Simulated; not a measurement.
# AlGa3N4: the cost of one run

Method: DFT PBE, scalar-relativistic, plane waves, PAW.

### 1 The structure to begin with

It takes space group P-43m (No. 215, cubic). The conventional cell has a = 4.511 Å, b = 4.511 Å, c = 4.511 Å, α = 90.00°, β = 90.00°, γ = 90.00°. Around Al (site symmetry -43m) lie 4 N at 1.91 Å. Around Ga (site symmetry -42m) lie 4 N at 1.97 Å. Around N (site symmetry 3m) lie 1 Al at 1.91 Å and 3 Ga at 1.97 Å.

Structure file:

```cif
data_structure
_symmetry_space_group_name_H-M 'P-43m'
_symmetry_Int_Tables_number 215
_cell_length_a 4.5114
_cell_length_b 4.5114
_cell_length_c 4.5114
_cell_angle_alpha 90.000
_cell_angle_beta 90.000
_cell_angle_gamma 90.000
_cell_volume 91.82
loop_
_atom_site_label
_atom_site_type_symbol
_atom_site_symmetry_multiplicity
_atom_site_Wyckoff_symbol
_atom_site_fract_x
_atom_site_fract_y
_atom_site_fract_z
_atom_site_occupancy
Al1 Al 1 a 0.00000 0.00000 0.00000 1
Ga1 Ga 3 c 0.50000 0.50000 0.00000 1
N1 N 4 e 0.75578 0.75578 0.24422 1
```

It goes back to an entry of the Materials Project, which need not be the stable form.

It is the result of an earlier relaxation at this level (volume 11.48 Å³/atom; gap on the mesh: 2.15 eV).

### 2 Plan of the line

The energy is mapped over two homogeneous strains (x along [1 0 0], y along [0 1 0], z along [0 0 1] of the conventional cell).

- engineering shear strain xy: 7 values from −22.0 to 22.0 %
- normal strain along z: 7 values from −15 to 15 %

Nothing else is relaxed (fractional coordinates fixed). Energies count from the relaxed crystal. Points are written as (first, second).

### 3 The run at (−14.7 %, −15 %)

input.yaml reads:

```yaml
crystal:
  lattice:
    - [4.5114408776, -0.3309141884, 0.0]
    - [-0.3309141884, 4.5114408776, 0.0]
    - [0.0, 0.0, 3.834724746]
  atoms:
    - { symbol: Al, position: [0.0, 0.0, 0.0] }
    - { symbol: Ga, position: [0.5, 0.5, 0.0] }
    - { symbol: Ga, position: [0.5, 0.0, 0.5] }
    - { symbol: Ga, position: [0.0, 0.5, 0.5] }
    - { symbol: "N", position: [0.755779768, 0.755779768, 0.244220232] }
    - { symbol: "N", position: [0.755779768, 0.244220232, 0.755779768] }
    - { symbol: "N", position: [0.244220232, 0.755779768, 0.755779768] }
    - { symbol: "N", position: [0.244220232, 0.244220232, 0.244220232] }
basis:
  ecutwfc: 520.0
kpoints:
  mp_grid: { grid: [6, 6, 6] }
hamiltonian:
  xc: pbe
  pseudopotentials: { kind: paw, paw: { folder: soft_1 } }
scf:
  occupations: { method: gaussian, width: 0.05 }
output:
  forces: true
  stress: true
  eigenvalues: true
```

Launch:

```
$ dft run input.yaml --threads 2 --pin off --max-ram 4096MiB --backend cpu --events-out ev --progress --plain --runs-dir out
```

**Question.** How long does this run take on 2 threads of Arm Neoverse N1, shared host, and how much memory does it need?

About 24 s, with a peak of 0.43 GiB.
